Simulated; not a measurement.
# HgPd: response to strain

Aim: deform HgPd (equal xx and yy strain of +1 %) and compute stress, forces and field gradients with LAPW, PAW and all-electron datasets made for the crystal.

Method: DFT PBEsol, scalar-relativistic.

## Step 1: The starting structure

It takes space group P4/mmm (No. 123, tetragonal). Conventional cell: a = 3.030 Å, b = 3.030 Å, c = 3.692 Å, α = 90.00°, β = 90.00°, γ = 90.00°. Hg (site symmetry 4/mmm) is surrounded by 8 Pd at 2.83 Å and 4 Hg at 3.03 Å. Around Pd (site symmetry 4/mmm) lie 8 Hg at 2.83 Å and 4 Pd at 3.03 Å.

Structure file:

```
CELL_PARAMETERS angstrom
3.02995 0.00000 0.00000
0.00000 3.02995 0.00000
0.00000 0.00000 3.69200
ATOMIC_POSITIONS crystal
Hg 0.00000 0.00000 0.00000
Pd 0.50000 0.50000 0.50000
```

Atoms are numbered in the order of the input: Hg1, Pd2.

## Step 2: After the deformation

Space group P4/mmm before, P4/mmm after.

## Step 3: Full-potential LAPW

input.yaml

```yaml
crystal:
  lattice:
    - [3.060252083, 0.0, 0.0]
    - [0.0, 3.060252083, 0.0]
    - [0.0, 0.0, 3.692]
  atoms:
    - { symbol: Hg, position: [0.0, 0.0, 0.0] }
    - { symbol: Pd, position: [0.5, 0.5, 0.5] }
kpoints:
  mp_grid: { grid: [11, 11, 9] }
  band_path:
    path:
      - [0.0, 0.0, 0.0]
      - [0.0, 0.5, 0.0]
      - [0.5, 0.5, 0.0]
      - [0.0, 0.0, 0.0]
      - [0.0, 0.0, 0.5]
      - [0.0, 0.5, 0.5]
      - [0.5, 0.5, 0.5]
      - [0.0, 0.0, 0.5]
      - [0.0, 0.5, 0.0]
    npoints: 5
scf:
  occupations: { method: fermi_dirac, width: 0.05 }
hamiltonian:
  xc: pbesol
  pseudopotentials: { kind: all_electron, lapw: { basis_error: 0.0005 } }
output:
  forces: true
  stress: true
  eigenvalues: true
```

On the command line:

```sh
> dft run input.yaml --threads 1 --pin off --max-ram 3072MiB --backend cpu --events-out ev --progress --plain --runs-dir out
```

What it wrote:

```text
LAPW: plane waves up to 8.430 Å⁻¹, error target 5.0e-4 eV per atom; small_component_spin mean_spin; Pd in spheres of 1.410 Å, 28 of its electrons in bands, Dirac shells []; Hg in spheres of 1.434 Å, 44 of its electrons in bands, Dirac shells []
Engine: dft
Pseudopotentials: kind: all_electron
Pseudopotential: Hg, LAPW, valence charge 44, Koelling and Harmon's equation, gaussian nucleus
Pseudopotential: Pd, LAPW, valence charge 28, Koelling and Harmon's equation, gaussian nucleus
Functional definition: PBEsol
  exchange = pbesol_x
  correlation = pbesol_c
Crystal: 2 atoms, lattice volume = 34.576 Å³
Basis set: ecut = 270.75333973330305 eV, 353 PW (Γ), exchange–correlation at level 2
Bands: 44, of which v1, the nominal top of the filled ones, is band 36 counted from 1 (35 counted from 0)
Symmetry: 16 space group operations
Space group: P4/mmm (ITA 123), of the structure as read, at distance tolerance 3.3e-5 Å
k-points: 105 of 1089
Non-local potential: Hg, projectors of the file, none
Non-local potential: Pd, projectors of the file, none
Initial density: superposition of atomic densities (chi_scale 0.1, normalization cell, long waves kept (reshape's long-wave potential 0.00 eV rms))
Initial wavefunctions: plane waves of lowest kinetic energy (no species holds an atomic orbital)
Functional: x = pbesol(κ = 0.804, μ = 0.12345679012345678), c = pbesol(β = 0.046)
iter 1 solved again at ethr=9.95e-4 eV; its pass at ethr=1.00e-1 eV (dr2=7.17e-1 eV) is discarded
SCF iter   1: F=—  HF=-670926.551057 eV  |F-HF|=—  |Δ(HF+E_count)|=         —  Δρ=4.38e-2  dr2=7.17e-1  ethr=9.95e-4  ⟨swp⟩=2.1  Hψ=26857  notcnv=0
preconditioner: auto → Resta (q_TF=auto, 3.083 Å⁻¹)  ε∞=5.0  [insulator: Δε(μ)=0.141 eV  Ē_g=14.868 eV  σ=0.050 eV  W_gap=0.60  n_scr=18 (ndim 8)  ℏωp=29.6 eV  f_vac=0.032  D(μ)=0.37/eV (n_scr^D=0)  ε∞_Penn≈5.0]
SCF iter   2: F=—  HF=-670926.372652 eV  |F-HF|=—  |Δ(HF+E_count)|=   1.78e-1  Δρ=2.95e-2  dr2=6.24e-1  ethr=9.95e-4  ⟨swp⟩=3.0  Hψ=13427  notcnv=0
preconditioner: auto → Kerker (q_TF=auto, 3.083 Å⁻¹)  [metal: Δε(μ)=0.079 eV  Ē_g=15.504 eV  σ=0.050 eV  W_gap=0.37  n_scr=18 (ndim 8)  ℏωp=29.6 eV  f_vac=0.007  D(μ)=0.54/eV (n_scr^D=0)]
iter 3 solved again at ethr=5.52e-5 eV; its pass at ethr=8.67e-4 eV (dr2=3.98e-2 eV) is discarded
SCF iter   3: F=—  HF=-670925.440539 eV  |F-HF|=—  |Δ(HF+E_count)|=   9.32e-1  Δρ=1.08e-2  dr2=3.98e-2  ethr=5.52e-5  ⟨swp⟩=2.0  Hψ=22147  notcnv=0
SCF iter   4: F=—  HF=-670925.427706 eV  |F-HF|=—  |Δ(HF+E_count)|=         —  Δρ=6.36e-3  dr2=1.86e-2  ethr=5.52e-5  ⟨swp⟩=2.0  Hψ=13256  notcnv=0
the basis was enlarged: its passes take 46.6 KiB over the memory plan, 1 of 1 planned eigensolver slots
SCF iter   5: F=—  HF=-670925.424671 eV  |F-HF|=—  |Δ(HF+E_count)|=   3.03e-3  Δρ=3.24e-3  dr2=5.74e-3  ethr=2.58e-5  ⟨swp⟩=2.0  Hψ=12844  notcnv=0
SCF iter   6: F=—  HF=-670925.424547 eV  |F-HF|=—  |Δ(HF+E_count)|=   1.24e-4  Δρ=1.13e-3  dr2=7.12e-4  ethr=7.97e-6  ⟨swp⟩=2.0  Hψ=13192  notcnv=0
SCF iter   7: F=—  HF=-670925.424449 eV  |F-HF|=—  |Δ(HF+E_count)|=   9.88e-5  Δρ=3.85e-4  dr2=6.64e-5  ethr=9.89e-7  ⟨swp⟩=2.0  Hψ=13257  notcnv=0
SCF iter   8: F=—  HF=-670925.424446 eV  |F-HF|=—  |Δ(HF+E_count)|=   2.73e-6  Δρ=1.54e-4  dr2=1.46e-5  ethr=9.23e-8  ⟨swp⟩=2.0  Hψ=13256  notcnv=0
SCF iter   9: F=—  HF=-670925.424441 eV  |F-HF|=—  |Δ(HF+E_count)|=   5.28e-6  Δρ=5.29e-5  dr2=1.25e-6  ethr=2.03e-8  ⟨swp⟩=2.0  Hψ=13256  notcnv=0
SCF iter  10: F=—  HF=-670925.424440 eV  |F-HF|=—  |Δ(HF+E_count)|=   1.96e-8  Δρ=2.73e-5  dr2=5.27e-7  ethr=1.73e-9  ⟨swp⟩=2.0  Hψ=13256  notcnv=0
SCF iter  11: F=—  HF=-670925.424440 eV  |F-HF|=—  |Δ(HF+E_count)|=   9.22e-8  Δρ=1.15e-5  dr2=9.30e-8  ethr=7.32e-10  ⟨swp⟩=2.0  Hψ=13256  notcnv=0
SCF iter  12: F=-670925.424440 eV  HF=-670925.424440 eV  |F-HF|=1.47e-8  |Δ(HF+E_count)|=   3.73e-8  Δρ=2.60e-6  dr2=2.03e-9  ethr=1.29e-10  ⟨swp⟩=2.0  Hψ=13256  notcnv=0
SCF 1 converged in 12 iterations: F = -670925.424440 eV  dr2 = 2.03e-9
NSCF: frozen V_eff on 41 k-points
SCF converged after 12 iterations
Free energy (F): -670925.424440 eV
Harris-Foulkes:  -670925.424440 eV  (|F-HF|=1.47e-8)
Internal energy: -670925.419923 eV  (E = F + TS)
E sigma→0 (E₀):  -670925.422182 eV
Entropy (-TS):   -0.004517 eV (-2.259 meV/atom)
Fermi energy:    21.947595 eV
--- Per-component energies (eV) ---
  E_band       = -7609.054908
  E_kinetic    = 753719.217003
  E_xc         = -13845.762188
  E_electrostatic = -1410798.874739  (all electrons and nuclei)
  E_smearing   = -0.004517  (= −TS)
  E_closure    = 0.000000  (closes the sum)
  E_atoms      = -670919.907343  (free atoms, spherical and without spin; not in F)
  Σ components = -670925.424440   (vs F -670925.424440, Δ=0.00e0)
  Basis errors (estimates in eV, not in F): energy 1.3e-4 per atom: plane waves 1.1e-4 (5.7e-5 summed), levels above the bands 2.3e-137, relativity 1.0e-8, radial functions 1.8e-5, core shells 2.5e-8; eigenvalues (radial functions only) 1.4e-5; not estimated: angular momenta, meshes, grids; target (lapw.basis_error) 5.0e-4; muffin-tin radii Pd 1.410 Å, Hg 1.434 Å
--- Forces (eV/Å), atoms counted from 1 ---
  atom   1  Hg    -0.00000000     0.00000000     0.00000000
  atom   2  Pd    -0.00000000     0.00000000     0.00000000
  max |Σ_I F_I| component: 4.44e-30 eV/Å
--- Stress (GPa, compression-positive) ---
       -3.061271       0.000000       0.000000
        0.000000      -3.061271       0.000000
        0.000000       0.000000      -2.044653
  P = ⅓ Tr σ = -2.7224 GPa (-27.224 kbar)
--- Band table (eV; the first three rows and the last of 105) ---
  k-point 0: bands = ["-323.2970", "-323.2915", "-323.2915", "-323.2915", "-323.2774", "-302.4968", "-302.4968", "-302.4913", "-302.4816", "-302.4683", "-93.2379", "-71.2166", "-71.2140", "-71.2140", "-71.2128", "-71.2041", "-71.2041", "-71.1991", "-62.1735", "-41.6190", "-41.6190", "-41.6120", "-27.9679", "-27.9095", "-27.9095", "12.3403", "13.5126", "13.7815", "15.0245", "15.0245", "15.4768", "18.6660", "19.2536", "20.4250", "20.4250", "20.5473", "24.7306", "29.7765", "29.7765", "30.3926", "36.5011", "36.8696", "37.8793", "39.4390"]
  k-point 1: bands = ["-323.2970", "-323.2915", "-323.2915", "-323.2915", "-323.2774", "-302.4968", "-302.4968", "-302.4913", "-302.4816", "-302.4683", "-93.2379", "-71.2166", "-71.2140", "-71.2140", "-71.2128", "-71.2041", "-71.2041", "-71.1991", "-62.1735", "-41.6189", "-41.6189", "-41.6122", "-27.9689", "-27.9095", "-27.9095", "12.4773", "13.5378", "13.8702", "15.0352", "15.0352", "15.4876", "18.6146", "19.1981", "20.3113", "20.3113", "20.5258", "23.7492", "30.1192", "30.1192", "31.6386", "36.4042", "36.8974", "37.8491", "39.4209"]
  k-point 2: bands = ["-323.2970", "-323.2915", "-323.2915", "-323.2915", "-323.2774", "-302.4968", "-302.4968", "-302.4913", "-302.4816", "-302.4683", "-93.2378", "-71.2166", "-71.2140", "-71.2140", "-71.2128", "-71.2041", "-71.2041", "-71.1991", "-62.1734", "-41.6189", "-41.6189", "-41.6129", "-27.9714", "-27.9096", "-27.9096", "12.8362", "13.6037", "14.1623", "15.0635", "15.0635", "15.5154", "18.4832", "18.9688", "20.0398", "20.0398", "20.4712", "22.0266", "31.0726", "31.0726", "34.2036", "36.1854", "36.9773", "37.7632", "39.0361"]
  k-point 104: bands = ["-323.2970", "-323.2915", "-323.2915", "-323.2915", "-323.2774", "-302.4968", "-302.4968", "-302.4913", "-302.4816", "-302.4683", "-93.2360", "-71.2166", "-71.2140", "-71.2140", "-71.2127", "-71.2042", "-71.2042", "-71.1991", "-62.1652", "-41.6526", "-41.6526", "-41.6084", "-27.9708", "-27.9707", "-27.9634", "13.8460", "14.2278", "14.2473", "15.5501", "16.0866", "17.7284", "17.8874", "18.0697", "20.2797", "20.9842", "23.3950", "26.4036", "26.9652", "27.6057", "28.8222", "28.8592", "29.8331", "30.5762", "44.0170"]
```

It took 60 s on 1 thread of Arm Neoverse V2, shared host; peak memory 0.6 GiB.

Result: pressure -2.72 GPa; no gap.

## Step 4: PAW on the default files

input.yaml

```yaml
crystal:
  lattice:
    - [3.060252083, 0.0, 0.0]
    - [0.0, 3.060252083, 0.0]
    - [0.0, 0.0, 3.692]
  atoms:
    - { symbol: Hg, position: [0.0, 0.0, 0.0] }
    - { symbol: Pd, position: [0.5, 0.5, 0.5] }
kpoints:
  mp_grid: { grid: [11, 11, 9] }
scf:
  occupations: { method: fermi_dirac, width: 0.05 }
hamiltonian:
  xc: pbesol
  pseudopotentials: { kind: paw }
output:
  forces: true
  stress: true
  eigenvalues: true
  efg: { contact_densities: true }
```

On the command line:

```sh
> dft run input.yaml --threads 1 --pin off --max-ram 3072MiB --backend cpu --events-out ev --progress --plain --runs-dir out
```

What it wrote:

```text
Pd, Hg: output.efg is read without spin–orbit coupling, which moves field gradients at and beside such atoms by some per cent and up to a factor of two; PAW files take it under magnetization.noncollinear and magnetization.spin_orbit
[... 1 set-up line as earlier in the session ...]
Pseudopotentials: kind: paw
Pseudopotential: Hg, paw, valence charge 20, recommended cutoff 420 eV (normal)
Pseudopotential: Pd, paw, valence charge 18, recommended cutoff 420 eV (normal)
[... 3 set-up lines as earlier in the session ...]
Crystal: 2 atoms, lattice volume = 34.576 Å³
Basis set: ecut = 420 eV, 661 PW (Γ), exchange–correlation on 48×48×50 points (8 copies of the dense FFT grid, shifted against one another)
Bands: 23, of which v1, the nominal top of the filled ones, is band 19 counted from 1 (18 counted from 0)
[... 2 set-up lines as earlier in the session ...]
k-points: 105 of 1089
Non-local potential: Hg, projectors of the file, l = 0: 3, l = 1: 2, l = 2: 2, l = 3: 1
Non-local potential: Pd, projectors of the file, l = 0: 2, l = 1: 2, l = 2: 2, l = 3: 1
PAW form: soft (Blöchl's): semilocal exchange-correlation on the pseudo side does not see the compensation charge
PAW frozen core: Hg, regenerated for the run's functional, and the local potential with it (the file was generated under x = pbe(κ = 0.804, μ = 0.2195149727645171), c = pbe(β = 0.06672455060314922))
PAW frozen core: Pd, regenerated for the run's functional, and the local potential with it (the file was generated under x = pbe(κ = 0.804, μ = 0.2195149727645171), c = pbe(β = 0.06672455060314922))
PAW one-centre angular grid: Hg, 590 points (default); XC on 64 Gauss nodes
PAW one-centre angular grid: Pd, 590 points (default); XC on 64 Gauss nodes
Initial density: superposition of atomic densities (neutral atoms: chi_scale 0, normalization atom), corrected by the library's trained network
Initial wavefunctions: pseudopotential atomic-orbital guess
[... 1 set-up line as earlier in the session ...]
SCF iter   1: F=—  HF=-20575.173612 eV  |F-HF|=—  |Δ(HF+E_count)|=         —  Δρ=1.22e-2  dr2=5.72e-2  ethr=1.77e-3  ⟨swp⟩=5.7  Hψ=9725  notcnv=0
preconditioner: auto → Kerker (q_TF=auto, 2.772 Å⁻¹)  [metal: Δε(μ)=0.045 eV  Ē_g=11.129 eV  σ=0.050 eV  W_gap=0.22  n_scr=14 (ndim 8)  ℏωp=29.6 eV  f_vac=0.000  D(μ)=0.53/eV (n_scr^D=0)]
SCF iter   2: F=—  HF=-20575.162988 eV  |F-HF|=—  |Δ(HF+E_count)|=   1.06e-2  Δρ=3.03e-3  dr2=1.78e-3  ethr=1.51e-4  ⟨swp⟩=2.1  Hψ=4063  notcnv=0  defer=1
SCF iter   3: F=—  HF=-20575.162641 eV  |F-HF|=—  |Δ(HF+E_count)|=   3.47e-4  Δρ=1.49e-3  dr2=4.65e-4  ethr=4.69e-6  ⟨swp⟩=2.2  Hψ=3286  notcnv=0  defer=1
SCF iter   4: F=—  HF=-20575.162511 eV  |F-HF|=—  |Δ(HF+E_count)|=   1.30e-4  Δρ=2.24e-4  dr2=1.73e-5  ethr=1.22e-6  ⟨swp⟩=2.2  Hψ=3442  notcnv=0  defer=1
SCF iter   5: F=—  HF=-20575.162512 eV  |F-HF|=—  |Δ(HF+E_count)|=   1.23e-6  Δρ=6.18e-5  dr2=1.76e-6  ethr=4.54e-8  ⟨swp⟩=2.3  Hψ=3528  notcnv=0  defer=1
SCF iter   6: F=—  HF=-20575.162511 eV  |F-HF|=—  |Δ(HF+E_count)|=   3.68e-7  Δρ=2.07e-5  dr2=1.81e-7  ethr=4.63e-9  ⟨swp⟩=2.6  Hψ=3509  notcnv=0  defer=1
SCF iter   7: F=-20575.162511 eV  HF=-20575.162511 eV  |F-HF|=4.56e-9  |Δ(HF+E_count)|=   4.03e-8  Δρ=4.75e-6  dr2=9.56e-9  ethr=2.63e-10  ⟨swp⟩=4.2  Hψ=8285  notcnv=0
SCF 1 converged in 7 iterations: F = -20575.162511 eV  dr2 = 9.56e-9
SCF converged after 7 iterations
Free energy (F): -20575.162511 eV
Harris-Foulkes:  -20575.162511 eV  (|F-HF|=4.56e-9)
Internal energy: -20575.157994 eV  (E = F + TS)
E sigma→0 (E₀):  -20575.160253 eV
Entropy (-TS):   -0.004518 eV (-2.259 meV/atom)
Fermi energy:    19.092542 eV
--- Per-component energies (eV) ---
  E_band       = -462.906160
  E_kinetic    = 1118.179170
  E_local      = -3974.661759  (includes V_loc(G=0)·N_el)
  E_nonlocal   = 296.014045
  E_hartree    = 1671.804182
  E_xc         = -387.057119
  E_vxc        = -473.485761  (∫ρ·V_xc dr)
  E_paw        = -13485.420707  (= ΣΔE_a)
  E_vpaw       = -772.557865  (= ΣTr[D̂ρ^β])
  E_aug_tail   = 0.001151  (compensation charges beyond the density's cutoff)
  E_ewald      = -5814.648133
  E_core_change = 0.631175  (= ΣΔE_core)
  E_smearing   = -0.004518  (= −TS)
  E_closure    = -0.000000  (closes the sum)
  Σ components = -20575.162511   (vs F -20575.162511, Δ=0.00e0)
--- Forces (eV/Å), atoms counted from 1 ---
  atom   1  Hg    -0.00000000    -0.00000000     0.00000000
  atom   2  Pd     0.00000000     0.00000000     0.00000000
  max |Σ_I F_I| component: 3.43e-29 eV/Å
--- Stress (GPa, compression-positive) ---
       -3.037001       0.000000       0.000000
        0.000000      -3.037001       0.000000
        0.000000       0.000000      -2.031216
  P = ⅓ Tr σ = -2.7017 GPa (-27.017 kbar)
--- PAW observables at the nuclei: V_zz in 10²¹ V/m², potentials from the cell's mean, atoms counted from 1 ---
  atom   1  Hg V_zz =    -8.983900   η = 0.0000   by run symmetry: allowed
            electrostatic potential = -16799.566090 V   contact ρ = 14111564.550056 e/Å³
  atom   2  Pd V_zz =    +2.043852   η = 0.0000   by run symmetry: allowed
            electrostatic potential = -7255.967206 V   contact ρ = 864318.739225 e/Å³
--- Band table (eV; the first three rows and the last of 105) ---
  k-point 0: bands = ["-96.0948", "-65.0387", "-44.4750", "-44.4750", "-44.4655", "-30.8303", "-30.7706", "-30.7706", "9.4834", "10.6576", "10.9284", "12.1705", "12.1705", "12.6212", "15.8118", "16.3986", "17.5690", "17.5690", "17.6918", "21.8757", "26.9219", "26.9219", "27.5239"]
  k-point 1: bands = ["-96.0948", "-65.0387", "-44.4750", "-44.4750", "-44.4657", "-30.8313", "-30.7706", "-30.7706", "9.6206", "10.6828", "11.0169", "12.1811", "12.1811", "12.6320", "15.7606", "16.3432", "17.4554", "17.4554", "17.6704", "20.8942", "27.2647", "27.2647", "28.7686"]
  k-point 2: bands = ["-96.0948", "-65.0386", "-44.4749", "-44.4749", "-44.4664", "-30.8338", "-30.7706", "-30.7706", "9.9799", "10.7485", "11.3087", "12.2093", "12.2093", "12.6598", "15.6295", "16.1142", "17.1841", "17.1841", "17.6159", "19.1718", "28.2185", "28.2185", "31.3289"]
  k-point 104: bands = ["-96.0930", "-65.0304", "-44.5086", "-44.5086", "-44.4619", "-30.8318", "-30.8317", "-30.8258", "10.9904", "11.3734", "11.3930", "12.6965", "13.2312", "14.8755", "15.0338", "15.2157", "17.4236", "18.1286", "20.5396", "23.5487", "24.1117", "24.7502", "25.9687"]
```

Wall time 5.5 s (1 thread of Arm Neoverse V2, shared host); peak memory 0.41 GiB.

Read from it: pressure -2.70 GPa; no gap; Vzz Hg1 -8.98 (η = 0.00), Pd2 2.04 (η = 0.00) (10²¹ V/m²).

(Continued in part 2 of 2.)
